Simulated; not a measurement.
# KLuS2 (R-3m): convergence test of the k-point mesh

How fine a k-point mesh does KLuS2 (R-3m) need? Aim: a convergence test of the k-point mesh, for KLuS2 (R-3m), run from a script.

Computed with an electronic-structure code through its Python package. Level of theory: DFT r2SCAN+D4, plane waves, PAW.

## Step 1: The structure

The structure is trigonal, space group R-3m (No. 166). Conventional cell: a = 3.949 Å, b = 3.949 Å, c = 21.871 Å, α = 90.00°, β = 90.00°, γ = 120.00°. K (site symmetry -3m) has 6 S at 3.15 Å in its first shell of neighbours. Around Lu (site symmetry -3m) lie 6 S at 2.71 Å. Around S (site symmetry 3m) lie 3 Lu at 2.71 Å and 3 K at 3.15 Å.

No structure file is read: the coordinates are typed or built in the script.

## Step 2: The script

Contents of kconv_klus2.py:

```python
# -*- coding: utf-8 -*-
"""k-point test for KLuS2."""

import warnings

import dft as az

warnings.simplefilter("ignore", az.DeckWarning)

lattice = az.Lattice.of(
    (1.9745, 1.139978, 7.290333),
    (-1.9745, 1.139978, 7.290333),
    (0.0, -2.279956, 7.290333),
)
sites = [
    ("K", (0.0, 0.0, 0.0)),
    ("Lu", (0.5, 0.5, 0.5)),
    ("S", (0.23369, 0.23369, 0.23369)),
    ("S", (0.76631, 0.76631, 0.76631)),
]
klus2 = az.Crystal(lattice=lattice)
for symbol, position in sites:
    klus2 = klus2.atom(symbol, position)

calculation = (
    klus2.calculation()
    .functional("r2SCAN", dispersion="d4")
    .occupations("Fixed")
    .scf(algorithm="direct_min")
    .basis(450)
    .initial_density(normalization="cell")
)

rows = []
for value in [(2, 2, 2), (3, 3, 3), (4, 4, 4), (5, 5, 5), (7, 7, 7), (8, 8, 8)]:
    rep = calculation.kpoints(*value).run().report
    rows.append((value, rep["free_energy_ev"] / len(rep["lattice"]["sites"]), rep["n_iterations"], rep["n_kpoints"]))

print("        mesh   F/atom (eV)    iterations      k-points")
for row in rows:
    print(f"{str(row[0]):>12s}  {row[1]:12.5f}  {row[2]:12d}  {row[3]:12d}")

# the last row is the reference
for row in rows[:-1]:
    shift = 1000 * (row[1] - rows[-1][1])
    print(f"{row[0]}: {shift:+.2f} meV/atom" + ("  (within 2 meV)" if abs(shift) < 2 else ""))
```

## Step 3: The run

On the command line:

```console
python kconv_klus2.py
```

The log of the run:

```text
        mesh   F/atom (eV)    iterations      k-points
   (2, 2, 2)   -4526.53028             8             4
   (3, 3, 3)   -4526.65409             8             6
   (4, 4, 4)   -4526.66880             8            13
   (5, 5, 5)   -4526.67243             8            19
   (7, 7, 7)   -4526.67362             9            44
   (8, 8, 8)   -4526.67369             8            65
(2, 2, 2): +143.41 meV/atom
(3, 3, 3): +19.60 meV/atom
(4, 4, 4): +4.89 meV/atom
(5, 5, 5): +1.25 meV/atom  (within 2 meV)
(7, 7, 7): +0.07 meV/atom  (within 2 meV)
```

It took 3.5 min on 1 thread of Intel Xeon Platinum 8259CL at 2.50GHz (Skylake/Cascade Lake), shared host; peak memory 0.91 GiB.

## Step 4: The engine's runs

The 6 runs, in the order started:

| run | k mesh | energy from run 6 (meV/atom) | gap on the mesh (eV) | SCF cycles | CPU time (s) |
| --- | --- | --- | --- | --- | --- |
| 1 | [2, 2, 2] | 143.41 | 2.59 | 8 | 12 |
| 2 | [3, 3, 3] | 19.60 | 2.94 | 8 | 13 |
| 3 | [4, 4, 4] | 4.89 | 2.68 | 8 | 20 |
| 4 | [5, 5, 5] | 1.25 | 2.78 | 8 | 26 |
| 5 | [7, 7, 7] | 0.07 | 2.73 | 9 | 58 |
| 6 | [8, 8, 8] | 0.00 | 2.68 | 8 | 77 |

## Step 5: Results

```
                              quantity           value
                         runs compared               6
       last run but one, from the last  +0.07 meV/atom
within 5 meV/atom of the last run from       [4, 4, 4]
```

In words: Runs 1, 2, 3, 4, 5, 6: each has a cutoff under the recommended one, so what rests on them isn't a property of the system. From 5×5×5 on it stays within 2 meV an atom of the value at 8×8×8; the first row (2×2×2) is off by 143.4 meV and the last but one by 0.07 meV. The last run costs about 6.3 times the first. The cutoff lies under the one recommended for these potentials. Shifts are counted from the finest mesh, which is itself no proven limit. The script silences the warnings on its input, which a real study should read.
